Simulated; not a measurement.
# In3Se: energy over volume and cell shape, part 2 of 3

How does the energy of In₃Se (Pm-3m, No. 221; 4 atoms in the cell) change over two coordinates at once? A grid of runs gives the map.

DFT PBEsol+D3(BJ), scalar-relativistic, plane waves, PAW. The steps go on from the part before.

### Step 4. Second relaxation

Contents of input.yaml:

```yaml
crystal:
  lattice:
    - [4.5876505731, 0.0, 0.0]
    - [0.0, 4.5876505731, 0.0]
    - [0.0, 0.0, 4.5876505731]
  atoms:
    - { symbol: In, position: [0.0, 0.5, 0.5] }
    - { symbol: In, position: [0.5, 0.0, 0.5] }
    - { symbol: In, position: [0.5, 0.5, 0.0] }
    - { symbol: Se, position: [0.0, 0.0, 0.0] }
basis:
  ecutwfc: 420
kpoints:
  mp_grid: { grid: [10, 10, 10] }
hamiltonian:
  xc: pbesol
  pseudopotentials: { kind: paw, paw: { folder: soft_1 } }
  dispersion: d3bj
scf:
  occupations: { method: gaussian, width: 0.1 }
output:
  forces: true
  stress: true
  eigenvalues: true
  write_density: true
  write_potential: true
  elf: true
  volumetric_format: npy
relax:
  adjacent_minimum: "off"
  f_tol: 0.005
  max_steps: 80
  cell: { stress_tol: 0.05 }
```

Run with:

```sh
$ dft run input.yaml --threads 2 --pin off --max-ram 4096MiB --backend cpu --events-out ev --progress --plain --runs-dir out
```

The log of the run (excerpt; [...] marks lines left out):

```text
Warning: <dir> the record states the generating functional pbe (its physics header spells it `PBE`), which answers neither for hamiltonian.xc's functional nor for the pbesol family's — results may be inconsistent (PPs are generated against a specific XC)
[...]
Warning: RAYON_NUM_THREADS=2 ignored (pool sized by the plan → 2); use --threads N
[...]
Pseudopotentials: kind: paw
Pseudopotential: In, paw, valence charge 13, recommended cutoff 420 eV (normal), <dir>
Pseudopotential: Se, paw, valence charge 16, recommended cutoff 420 eV (normal), <dir>
Functional definition: PBEsol
[...]
--- Band table (eV; the first three rows and the last of 56) ---
[...]
--- Relaxed structure (1 steps of the walk, 1 accepted, 1 SCFs on fresh bases) ---
  F+E_penalty+E_count = -22002.50682031 eV   max|allowed force component| = 1.529e-28 eV/Å   (the final SCF, on the basis selected at the relaxed cell)
  cell:  # Å, volume = 96.5542 Å³
    - [4.5876505731, 0.0, 0.0]
    - [0.0, 4.5876505731, 0.0]
    - [0.0, 0.0, 4.5876505731]
  atoms:
    - { symbol: In, position: [0.0, 0.49999999999999994, 0.49999999999999994] }
    - { symbol: In, position: [0.49999999999999994, 0.0, 0.49999999999999994] }
    - { symbol: In, position: [0.49999999999999994, 0.49999999999999994, 0.0] }
    - { symbol: Se, position: [0.0, 0.0, 0.0] }
```

It took 5.5 s on 2 threads of Intel Xeon 6975P-C (Granite Rapids), shared host; peak memory 0.52 GiB.

Step by step:

| step | energy from step 1 (eV/cell) | largest force component (eV/Å) | pressure (GPa) | volume (Å³) |
| --- | --- | --- | --- | --- |
| 1 | 0.0000 | 0.0000 | -0.01 | 96.55 |
| 2 | 0.0000 | 0.0000 | -0.01 | 96.55 |

Step 1 is the start. Step 2 repeats the geometry before it on a plane-wave basis chosen anew for that cell, so its energy need not be comparable with the rows above.

|  | before | after | change |
| --- | --- | --- | --- |
| a (Å) | 4.588 | 4.588 | 0.0 % |
| b (Å) | 4.588 | 4.588 | 0.0 % |
| c (Å) | 4.588 | 4.588 | 0.0 % |
| volume (Å³/atom) | 24.14 | 24.14 | 0.0 % |
| shortest distance (Å) | 3.244 | 3.244 | 0.0 % |
| space group (0.01 Å) | Pm-3m | Pm-3m | same |

Forces and stress were held to the start's 48 operations: a distortion of lower symmetry was not tested.

Density in a lattice plane of the grid's cell (edges 4.59 and 4.59 Å, at 0.000 of the third edge), which holds In and Se.

Values in e/Å³, 12 rows by 12 columns:
```
13.67  3.80  0.80  0.30  0.12  0.07  0.06  0.07  0.12  0.30  0.80  3.80
 1.11  0.80  0.43  0.20  0.12  0.10  0.10  0.10  0.12  0.20  0.43  0.80
 0.35  0.30  0.20  0.15  0.16  0.24  0.28  0.24  0.16  0.15  0.20  0.30
 0.12  0.12  0.12  0.16  0.37  1.10  1.75  1.10  0.37  0.16  0.12  0.12
 0.07  0.07  0.10  0.24  1.10  4.35  6.57  4.35  1.10  0.24  0.10  0.07
 0.05  0.06  0.10  0.28  1.75  6.57 10.00  6.57  1.75  0.28  0.10  0.06
 0.07  0.07  0.10  0.24  1.10  4.35  6.57  4.35  1.10  0.24  0.10  0.07
 0.12  0.12  0.12  0.16  0.37  1.10  1.75  1.10  0.37  0.16  0.12  0.12
 0.35  0.30  0.20  0.15  0.16  0.24  0.28  0.24  0.16  0.15  0.20  0.30
 1.11  0.80  0.43  0.20  0.12  0.10  0.10  0.10  0.12  0.20  0.43  0.80
13.67  3.80  0.80  0.30  0.12  0.07  0.06  0.07  0.12  0.30  0.80  3.80
64.56 13.67  1.11  0.35  0.12  0.07  0.05  0.07  0.12  0.35  1.11 13.67
```
Columns run along the first of these edges and rows up along the second, over one cell in 12 and 12 even steps from the bottom left corner. Atoms in the plane (fractional): In at (0.50, 0.50), Se at (0.00, 0.00).

ELF in the same plane.

Ten even steps from ' ' (0.01) to '@' (0.77):
```
::--++%%@@@@%%**==::..      ..::==**%%@@@@%%++--
++**%%@@@@@@%%++--..............--++%%@@@@@@%%**
@@@@@@@@@@%%**==::..............::==**%%@@@@@@@@
@@@@@@@@%%**==--::::::::::::::::::--==**%%@@@@@@
@@%%%%##++==::::::::::------::::::::::==++##%%%%
****++==--::::::::--------------::::::::--==++**
----::::::::::::------::::::------::::::::::::--
..........::::------..      ..------::::........
    ....::::------::          ::------::::....  
      ..::::------..          ..------::::..    
    ....::::------::          ::------::::....  
..........::::------..      ..------::::........
----::::::::::::------::::::------::::::::::::--
****++==--::::::::--------------::::::::--==++**
@@%%%%##++==::::::::::------::::::::::==++##%%%%
@@@@@@@@%%**==--::::::::::::::::::--==**%%@@@@@@
@@@@@@@@@@%%**==::..............::==**%%@@@@@@@@
++**%%@@@@@@%%++--..............--++%%@@@@@@%%**
::--++%%@@@@%%**==::..      ..::==**%%@@@@%%++--
  ..==%%@@@@@@##==::..      ..::==##@@@@@@%%==..
```
Columns run along the first of these edges and rows up along the second, over one cell in 24 and 20 even steps from the bottom left corner. Atoms in the plane (fractional): In at (0.50, 0.50), Se at (0.00, 0.00).

Both are smooth fields of the valence electrons: close to the nuclei they are not physical.

Outside the cores ELF peaks at 0.78 in the shell around Se, 0.8 Å from Se.

### Step 5. Reference run

input.yaml, as its differences from that of step 4:

```diff
@@ -19,3 +19,3 @@
 scf:
-  occupations: { method: gaussian, width: 0.1 }
+  occupations: { method: gaussian, width: 0.15 }
 output:
@@ -28,6 +28 @@
   volumetric_format: npy
-relax:
-  adjacent_minimum: "off"
-  f_tol: 0.005
-  max_steps: 80
-  cell: { stress_tol: 0.05 }
```

Run with:

```sh
$ dft run input.yaml --threads 2 --pin off --max-ram 4096MiB --backend cpu --events-out ev --progress --plain --runs-dir out
```

The log of the run (excerpt; [...] marks lines left out):

```text
Warning: <dir> the record states the generating functional pbe (its physics header spells it `PBE`), which answers neither for hamiltonian.xc's functional nor for the pbesol family's — results may be inconsistent (PPs are generated against a specific XC)
[...]
Warning: RAYON_NUM_THREADS=2 ignored (pool sized by the plan → 2); use --threads N
[...]
[... 4 set-up lines as earlier in the session ...]
[...]
E sigma→0 (E₀):  -22002.502844 eV
Entropy (-TS):   -0.019530 eV (-4.882 meV/atom)
Fermi energy:    10.634565 eV
[...]
--- Forces (eV/Å), atoms counted from 1 ---
  atom   1  In     0.00000000    -0.00000000     0.00000000
  atom   2  In     0.00000000    -0.00000000    -0.00000000
  atom   3  In     0.00000000    -0.00000000     0.00000000
  atom   4  Se    -0.00000000    -0.00000000    -0.00000000
[...]
--- Stress (GPa, compression-positive) ---
       -0.011604       0.000000       0.000000
        0.000000      -0.011604       0.000000
       -0.000000       0.000000      -0.011604
  P = ⅓ Tr σ = -0.0116 GPa (-0.116 kbar)
--- Band table (eV; the first three rows and the last of 56) ---
[...]
```

Run time: 3.2 s. Hardware: 2 threads of Intel Xeon 6975P-C (Granite Rapids), shared host; peak memory 0.51 GiB.

Density in a lattice plane of the grid's cell (edges 4.59 and 4.59 Å, at 0.000 of the third edge), which holds In and Se.

Ten even steps from '0' (0.05 e/Å³) to '9' (64.56 e/Å³):
```
531000000000000000000013
100000000000000000000000
000000000000000000000000
000000000000000000000000
000000000000000000000000
000000000000000000000000
000000000000000000000000
000000000000000000000000
000000000001110000000000
000000000011111000000000
000000000001110000000000
000000000000000000000000
000000000000000000000000
000000000000000000000000
000000000000000000000000
000000000000000000000000
000000000000000000000000
100000000000000000000000
531000000000000000000013
962000000000000000000026
```
Columns run along the first of these edges and rows up along the second, over one cell in 24 and 20 even steps from the bottom left corner. Atoms in the plane (fractional): In at (0.50, 0.50), Se at (0.00, 0.00).

ELF in the same plane.

Values, 12 rows by 12 columns:
```
0.36 0.60 0.78 0.66 0.29 0.11 0.08 0.11 0.29 0.66 0.78 0.60
0.76 0.78 0.73 0.46 0.20 0.16 0.18 0.16 0.20 0.46 0.73 0.78
0.70 0.66 0.46 0.24 0.20 0.23 0.25 0.23 0.20 0.24 0.46 0.66
0.35 0.29 0.20 0.20 0.25 0.28 0.25 0.28 0.25 0.20 0.20 0.29
0.10 0.11 0.16 0.23 0.28 0.11 0.04 0.11 0.28 0.23 0.16 0.11
0.06 0.08 0.18 0.25 0.25 0.04 0.02 0.04 0.25 0.25 0.18 0.08
0.10 0.11 0.16 0.23 0.28 0.11 0.04 0.11 0.28 0.23 0.16 0.11
0.35 0.29 0.20 0.20 0.25 0.28 0.25 0.28 0.25 0.20 0.20 0.29
0.70 0.66 0.46 0.24 0.20 0.23 0.25 0.23 0.20 0.24 0.46 0.66
0.76 0.78 0.73 0.46 0.20 0.16 0.18 0.16 0.20 0.46 0.73 0.78
0.36 0.60 0.78 0.66 0.29 0.11 0.08 0.11 0.29 0.66 0.78 0.60
0.08 0.36 0.76 0.70 0.35 0.10 0.06 0.10 0.35 0.70 0.76 0.36
```
Columns run along the first of these edges and rows up along the second, over one cell in 12 and 12 even steps from the bottom left corner. Atoms in the plane (fractional): In at (0.50, 0.50), Se at (0.00, 0.00).

Both are smooth fields of the valence electrons: close to the nuclei they are not physical.

Maxima of ELF outside the ion cores: 0.78 in the shell around Se, 0.8 Å from Se.

### Step 6. Setting up the map

The energy is mapped over volume and the cell's shape.

The axes are (1) volume per atom: 9 values from 22.21 to 26.07 Å³; (2) c/a of the conventional cell: 9 values from 0.923 to 1.083.

Nothing else is relaxed (symmetry fixes all fractional coordinates). Energies count from the relaxed crystal. Points are written as (first, second).

Of the runs on the grid, 8 are shown in the steps below; the others differ only in the two coordinates.

### Step 7. The run at (22.21 Å³, 1.083)

input.yaml, as its differences from that of step 5:

```diff
@@ -2,5 +2,5 @@
   lattice:
-    - [4.5876505731, 0.0, 0.0]
-    - [0.0, 4.5876505731, 0.0]
-    - [0.0, 0.0, 4.5876505731]
+    - [4.3441717734, 0.0, 0.0]
+    - [0.0, 4.3441717734, 0.0]
+    - [0.0, 0.0, 4.7069101165]
   atoms:
```

Run with:

```sh
$ dft run input.yaml --threads 2 --pin off --max-ram 4096MiB --backend cpu --events-out ev --progress --plain --runs-dir out
```

The log of the run (excerpt; [...] marks lines left out):

```text
Warning: <dir> the record states the generating functional pbe (its physics header spells it `PBE`), which answers neither for hamiltonian.xc's functional nor for the pbesol family's — results may be inconsistent (PPs are generated against a specific XC)
[...]
Warning: RAYON_NUM_THREADS=2 ignored (pool sized by the plan → 2); use --threads N
[...]
[... 4 set-up lines as earlier in the session ...]
[...]
E sigma→0 (E₀):  -22002.377293 eV
Entropy (-TS):   -0.017803 eV (-4.451 meV/atom)
Fermi energy:    11.971997 eV
[...]
--- Forces (eV/Å), atoms counted from 1 ---
  atom   1  In     0.00000000     0.00000000     0.00000000
  atom   2  In     0.00000000     0.00000000     0.00000000
  atom   3  In     0.00000000     0.00000000     0.00000000
  atom   4  Se    -0.00000000    -0.00000000     0.00000000
[...]
--- Stress (GPa, compression-positive) ---
        5.539398       0.000000       0.000000
        0.000000       5.539398       0.000000
        0.000000       0.000000       4.415485
  P = ⅓ Tr σ = 5.1648 GPa (51.648 kbar)
--- Band table (eV; the first three rows and the last of 126) ---
[...]
```

Run time: 6.4 s. Hardware: 2 threads of Intel Xeon 6975P-C (Granite Rapids), shared host; peak memory 0.59 GiB.

Density in a lattice plane of the grid's cell (edges 4.34 and 4.71 Å, at 0.000 of the third edge), which holds In and Se.

Ten even steps from '0' (0.04 e/Å³) to '9' (64.56 e/Å³):
```
5310000000000000000013
1000000000000000000000
0000000000000000000000
0000000000000000000000
0000000000000000000000
0000000000000000000000
0000000000000000000000
0000000000000000000000
0000000000111000000000
0000000001111100000000
0000000000111000000000
0000000000000000000000
0000000000000000000000
0000000000000000000000
0000000000000000000000
0000000000000000000000
0000000000000000000000
1000000000000000000000
5310000000000000000013
9610000000000000000016
```
Columns run along the first of these edges and rows up along the second, over one cell in 22 and 20 even steps from the bottom left corner. Atoms in the plane (fractional): In at (0.50, 0.50), Se at (0.00, 0.00).

ELF in the same plane.

Values, 12 rows by 12 columns:
```
0.37 0.59 0.77 0.67 0.34 0.11 0.07 0.11 0.34 0.67 0.77 0.59
0.77 0.78 0.72 0.48 0.21 0.14 0.15 0.14 0.21 0.48 0.72 0.78
0.67 0.61 0.42 0.23 0.19 0.22 0.24 0.22 0.19 0.23 0.42 0.61
0.26 0.22 0.18 0.20 0.25 0.29 0.27 0.29 0.25 0.20 0.18 0.22
0.09 0.11 0.19 0.24 0.27 0.10 0.02 0.10 0.27 0.24 0.19 0.11
0.07 0.11 0.21 0.26 0.23 0.02 0.03 0.02 0.23 0.26 0.21 0.11
0.09 0.11 0.19 0.24 0.27 0.10 0.02 0.10 0.27 0.24 0.19 0.11
0.26 0.22 0.18 0.20 0.25 0.29 0.27 0.29 0.25 0.20 0.18 0.22
0.67 0.61 0.42 0.23 0.19 0.22 0.24 0.22 0.19 0.23 0.42 0.61
0.77 0.78 0.72 0.48 0.21 0.14 0.15 0.14 0.21 0.48 0.72 0.78
0.37 0.59 0.77 0.67 0.34 0.11 0.07 0.11 0.34 0.67 0.77 0.59
0.08 0.33 0.74 0.72 0.40 0.11 0.06 0.11 0.40 0.72 0.74 0.33
```
Columns run along the first of these edges and rows up along the second, over one cell in 12 and 12 even steps from the bottom left corner. Atoms in the plane (fractional): In at (0.50, 0.50), Se at (0.00, 0.00).

Both are smooth fields of the valence electrons: close to the nuclei they are not physical.

Maxima of ELF outside the ion cores: 0.78 in the shell around Se, 0.8 Å from Se.

Energy on the map's scale: 31.6 meV/atom.

### Step 8. The run at (25.10 Å³, 1.083)

input.yaml, as its differences from that of step 7:

```diff
@@ -2,5 +2,5 @@
   lattice:
-    - [4.3441717734, 0.0, 0.0]
-    - [0.0, 4.3441717734, 0.0]
-    - [0.0, 0.0, 4.7069101165]
+    - [4.5254107132, 0.0, 0.0]
+    - [0.0, 4.5254107132, 0.0]
+    - [0.0, 0.0, 4.9032825077]
   atoms:
@@ -24,5 +24 @@
   eigenvalues: true
-  write_density: true
-  write_potential: true
-  elf: true
-  volumetric_format: npy
```

Run with:

```sh
$ dft run input.yaml --threads 2 --pin off --max-ram 4096MiB --backend cpu --events-out ev --progress --plain --runs-dir out
```

The log of the run (excerpt; [...] marks lines left out):

```text
[...]
SCF converged after 9 iterations
Free energy (F): -22002.479788 eV
[...]
E sigma→0 (E₀):  -22002.471838 eV
Entropy (-TS):   -0.015901 eV (-3.975 meV/atom)
Fermi energy:    10.056734 eV
[...]
--- Forces (eV/Å), atoms counted from 1 ---
  atom   1  In     0.00000000     0.00000000     0.00000000
  atom   2  In     0.00000000     0.00000000     0.00000000
  atom   3  In     0.00000000     0.00000000     0.00000000
  atom   4  Se    -0.00000000     0.00000000     0.00000000
[...]
--- Stress (GPa, compression-positive) ---
       -1.450532       0.000000       0.000000
        0.000000      -1.450532       0.000000
        0.000000       0.000000      -2.419250
  P = ⅓ Tr σ = -1.7734 GPa (-17.734 kbar)
--- Band table (eV; the first three rows and the last of 126) ---
[...]
```

It took 6.9 s on 2 threads of Intel Xeon 6975P-C (Granite Rapids), shared host; peak memory 0.62 GiB.

Energy on the map's scale: 8.2 meV/atom.

### Step 9. Point (25.10 Å³, 0.942)

input.yaml, as its differences from that of step 8:

```diff
@@ -2,5 +2,5 @@
   lattice:
-    - [4.5254107132, 0.0, 0.0]
-    - [0.0, 4.5254107132, 0.0]
-    - [0.0, 0.0, 4.9032825077]
+    - [4.7421886045, 0.0, 0.0]
+    - [0.0, 4.7421886045, 0.0]
+    - [0.0, 0.0, 4.46524479]
   atoms:
```

Run with:

```sh
$ dft run input.yaml --threads 2 --pin off --max-ram 4096MiB --backend cpu --events-out ev --progress --plain --runs-dir out
```

The log of the run (excerpt; [...] marks lines left out):

```text
[...]
SCF converged after 9 iterations
Free energy (F): -22002.488981 eV
[...]
E sigma→0 (E₀):  -22002.481149 eV
Entropy (-TS):   -0.015664 eV (-3.916 meV/atom)
Fermi energy:    10.048506 eV
[...]
--- Forces (eV/Å), atoms counted from 1 ---
  atom   1  In    -0.00000000     0.00000000     0.00000000
  atom   2  In    -0.00000000    -0.00000000    -0.00000000
  atom   3  In     0.00000000    -0.00000000    -0.00000000
  atom   4  Se     0.00000000     0.00000000     0.00000000
[...]
--- Stress (GPa, compression-positive) ---
       -1.880819      -0.000000      -0.000000
       -0.000000      -1.880819      -0.000000
       -0.000000      -0.000000      -1.654292
  P = ⅓ Tr σ = -1.8053 GPa (-18.053 kbar)
--- Band table (eV; the first three rows and the last of 126) ---
[...]
```

Wall time 6.1 s (2 threads of Intel Xeon 6975P-C (Granite Rapids), shared host); peak memory 0.62 GiB.

Energy on the map's scale: 5.9 meV/atom.

### Step 10. Grid point (24.14 Å³, 1.020)

input.yaml, as its differences from that of step 9:

```diff
@@ -2,5 +2,5 @@
   lattice:
-    - [4.7421886045, 0.0, 0.0]
-    - [0.0, 4.7421886045, 0.0]
-    - [0.0, 0.0, 4.46524479]
+    - [4.5571699528, 0.0, 0.0]
+    - [0.0, 4.5571699528, 0.0]
+    - [0.0, 0.0, 4.6492247859]
   atoms:
```

Run with:

```sh
$ dft run input.yaml --threads 2 --pin off --max-ram 4096MiB --backend cpu --events-out ev --progress --plain --runs-dir out
```

The log of the run (excerpt; [...] marks lines left out):

```text
[...]
SCF converged after 9 iterations
Free energy (F): -22002.512558 eV
[...]
E sigma→0 (E₀):  -22002.503249 eV
Entropy (-TS):   -0.018618 eV (-4.654 meV/atom)
Fermi energy:    10.635125 eV
[...]
--- Forces (eV/Å), atoms counted from 1 ---
  atom   1  In     0.00000000     0.00000000     0.00000000
  atom   2  In     0.00000000    -0.00000000    -0.00000000
  atom   3  In    -0.00000000    -0.00000000    -0.00000000
  atom   4  Se    -0.00000000     0.00000000     0.00000000
[...]
--- Stress (GPa, compression-positive) ---
        0.002666      -0.000000      -0.000000
       -0.000000       0.002666      -0.000000
       -0.000000      -0.000000      -0.029844
  P = ⅓ Tr σ = -0.0082 GPa (-0.082 kbar)
--- Band table (eV; the first three rows and the last of 126) ---
[...]
```

Run time: 5.8 s. Hardware: 2 threads of Intel Xeon 6975P-C (Granite Rapids), shared host; peak memory 0.61 GiB.

Energy on the map's scale: 0.0 meV/atom.

### Step 11. The run at (23.17 Å³, 1.020)

input.yaml, as its differences from that of step 10:

```diff
@@ -2,5 +2,5 @@
   lattice:
-    - [4.5571699528, 0.0, 0.0]
-    - [0.0, 4.5571699528, 0.0]
-    - [0.0, 0.0, 4.6492247859]
+    - [4.4955791112, 0.0, 0.0]
+    - [0.0, 4.4955791112, 0.0]
+    - [0.0, 0.0, 4.5863898092]
   atoms:
```

Run with:

```sh
$ dft run input.yaml --threads 2 --pin off --max-ram 4096MiB --backend cpu --events-out ev --progress --plain --runs-dir out
```

The log of the run (excerpt; [...] marks lines left out):

```text
Warning: <dir> the record states the generating functional pbe (its physics header spells it `PBE`), which answers neither for hamiltonian.xc's functional nor for the pbesol family's — results may be inconsistent (PPs are generated against a specific XC)
[...]
Warning: RAYON_NUM_THREADS=2 ignored (pool sized by the plan → 2); use --threads N
[...]
[... 4 set-up lines as earlier in the session ...]
[...]
E sigma→0 (E₀):  -22002.477370 eV
Entropy (-TS):   -0.018460 eV (-4.615 meV/atom)
Fermi energy:    11.267177 eV
[...]
--- Forces (eV/Å), atoms counted from 1 ---
  atom   1  In     0.00000000     0.00000000     0.00000000
  atom   2  In     0.00000000     0.00000000     0.00000000
  atom   3  In     0.00000000     0.00000000     0.00000000
  atom   4  Se    -0.00000000     0.00000000     0.00000000
[...]
--- Stress (GPa, compression-positive) ---
        2.275533       0.000000       0.000000
        0.000000       2.275533       0.000000
        0.000000       0.000000       2.202654
  P = ⅓ Tr σ = 2.2512 GPa (22.512 kbar)
--- Band table (eV; the first three rows and the last of 126) ---
[...]
```

Run time: 5.5 s. Hardware: 2 threads of Intel Xeon 6975P-C (Granite Rapids), shared host; peak memory 0.58 GiB.

On the map this point reads 6.5 meV/atom.

### Step 12. Point (22.69 Å³, 1.083)

input.yaml, as its differences from that of step 11:

```diff
@@ -2,5 +2,5 @@
   lattice:
-    - [4.4955791112, 0.0, 0.0]
-    - [0.0, 4.4955791112, 0.0]
-    - [0.0, 0.0, 4.5863898092]
+    - [4.3754412534, 0.0, 0.0]
+    - [0.0, 4.3754412534, 0.0]
+    - [0.0, 0.0, 4.740790598]
   atoms:
```

Run with:

```sh
$ dft run input.yaml --threads 2 --pin off --max-ram 4096MiB --backend cpu --events-out ev --progress --plain --runs-dir out
```

The log of the run (excerpt; [...] marks lines left out):

```text
Warning: <dir> the record states the generating functional pbe (its physics header spells it `PBE`), which answers neither for hamiltonian.xc's functional nor for the pbesol family's — results may be inconsistent (PPs are generated against a specific XC)
[...]
Warning: RAYON_NUM_THREADS=2 ignored (pool sized by the plan → 2); use --threads N
[...]
[... 4 set-up lines as earlier in the session ...]
[...]
E sigma→0 (E₀):  -22002.430493 eV
Entropy (-TS):   -0.017309 eV (-4.327 meV/atom)
Fermi energy:    11.617466 eV
[...]
--- Forces (eV/Å), atoms counted from 1 ---
  atom   1  In     0.00000000     0.00000000     0.00000000
  atom   2  In     0.00000000     0.00000000     0.00000000
  atom   3  In     0.00000000     0.00000000     0.00000000
  atom   4  Se     0.00000000     0.00000000     0.00000000
[...]
--- Stress (GPa, compression-positive) ---
        4.019973       0.000000       0.000000
        0.000000       4.019973       0.000000
        0.000000       0.000000       2.900333
  P = ⅓ Tr σ = 3.6468 GPa (36.468 kbar)
--- Band table (eV; the first three rows and the last of 126) ---
[...]
```

Run time: 5.5 s. Hardware: 2 threads of Intel Xeon 6975P-C (Granite Rapids), shared host; peak memory 0.57 GiB.

On the map this point reads 18.4 meV/atom.

(Part 2 of 3 ends here.)
